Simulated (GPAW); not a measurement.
Set up this calculation in GPAW 26.7.0, as an ASE script.

```
Task                : single point
Functional          : PBE
Potentials or basis : GPAW PAW data sets (gpaw-data 1.2.1)
Cutoff              : 800 eV
Basis               : pw
k mesh              : 6 × 6 × 8
Occupations         : fermi-dirac, width 0.05 eV
Spin                : collinear spin, ferromagnetic start
Starting moments    : [0.0, 0.0, 5.0] μB
Maxiter             : 150
```

Crystal: DyHg2.

```
CELL_PARAMETERS angstrom
5.35567 0.00000 0.00000
-2.67783 4.63814 0.00000
0.00000 0.00000 3.44708
ATOMIC_POSITIONS crystal
Hg 0.33907 0.68172 0.08728
Hg 0.66378 0.33260 0.92042
Dy 0.98782 0.99432 0.00412
```

The cell comes from a database or a generator and needn't be the stable form of this composition.

The cell isn't the ideal one: atoms moved at random, drawn with an rms of 0.05 Å.

The input as run:

run.py

```python
from ase import Atoms
from ase.dft.bandgap import bandgap
from ase.io import write
from ase.units import GPa
from gpaw import GPAW, PW

atoms = Atoms(['Hg', 'Hg', 'Dy'],
              cell=[[5.3556677652, 0.0, 0.0],
                    [-2.6778338826, 4.6381443389, 0.0],
                    [0.0, 0.0, 3.447084]],
              scaled_positions=[[0.339072, 0.681719, 0.087276],
                                [0.663783, 0.332604, 0.920418],
                                [-0.012181, -0.005679, 0.00412]],
              pbc=True)
atoms.set_initial_magnetic_moments([0.0, 0.0, 5.0])

calc = GPAW(mode=PW(800),
            xc='PBE',
            kpts={'size': (6, 6, 8), 'gamma': True},
            occupations={'name': 'fermi-dirac', 'width': 0.05},
            nbands=39,
            convergence={'density': 1e-05, 'energy': 1e-05},
            maxiter=150,
            txt='gpaw.txt')
atoms.calc = calc
energy = atoms.get_potential_energy()
forces = atoms.get_forces()
stress = atoms.get_stress()
calc.write('gs.gpw')
write('result.traj', atoms)
print(f'Energy: {energy:.6f} eV')
print('Forces (eV/A):')
print(forces.round(4))
print('Stress (GPa):', (stress / GPa).round(3))
print('Moments:', calc.get_magnetic_moments().round(3))
print('Fermi level:', round(calc.get_fermi_level(), 4), 'eV')
print(f'Gap: {bandgap(calc)[0]:.4f} eV, direct: {bandgap(calc, direct=True)[0]:.4f} eV')
```

Potentials or basis: GPAW PAW data sets (gpaw-data 1.2.1), pw.

Run with:

```sh
$ OMP_NUM_THREADS=1 python run.py
```

Results of the run:

| Quantity | Value |
| --- | --- |
| Pressure | 1.1 GPa |
| Largest force | 0.398 eV/Å |
| Band gap on the k mesh | none (metal or under the smearing width) |
| Net moment | 4.70 μB per cell |
| Site moments | Hg -0.00; Dy +4.54 μB |

Caveat: one-centre terms of the f shell are cut off; the magnetic or orbital state may not be the lowest; without U or exact exchange the f levels are misplaced, which can shift volumes.

Wall time 37 min on 1 thread of Arm Neoverse V2, with other jobs on the host, peak memory 1.2 GiB.
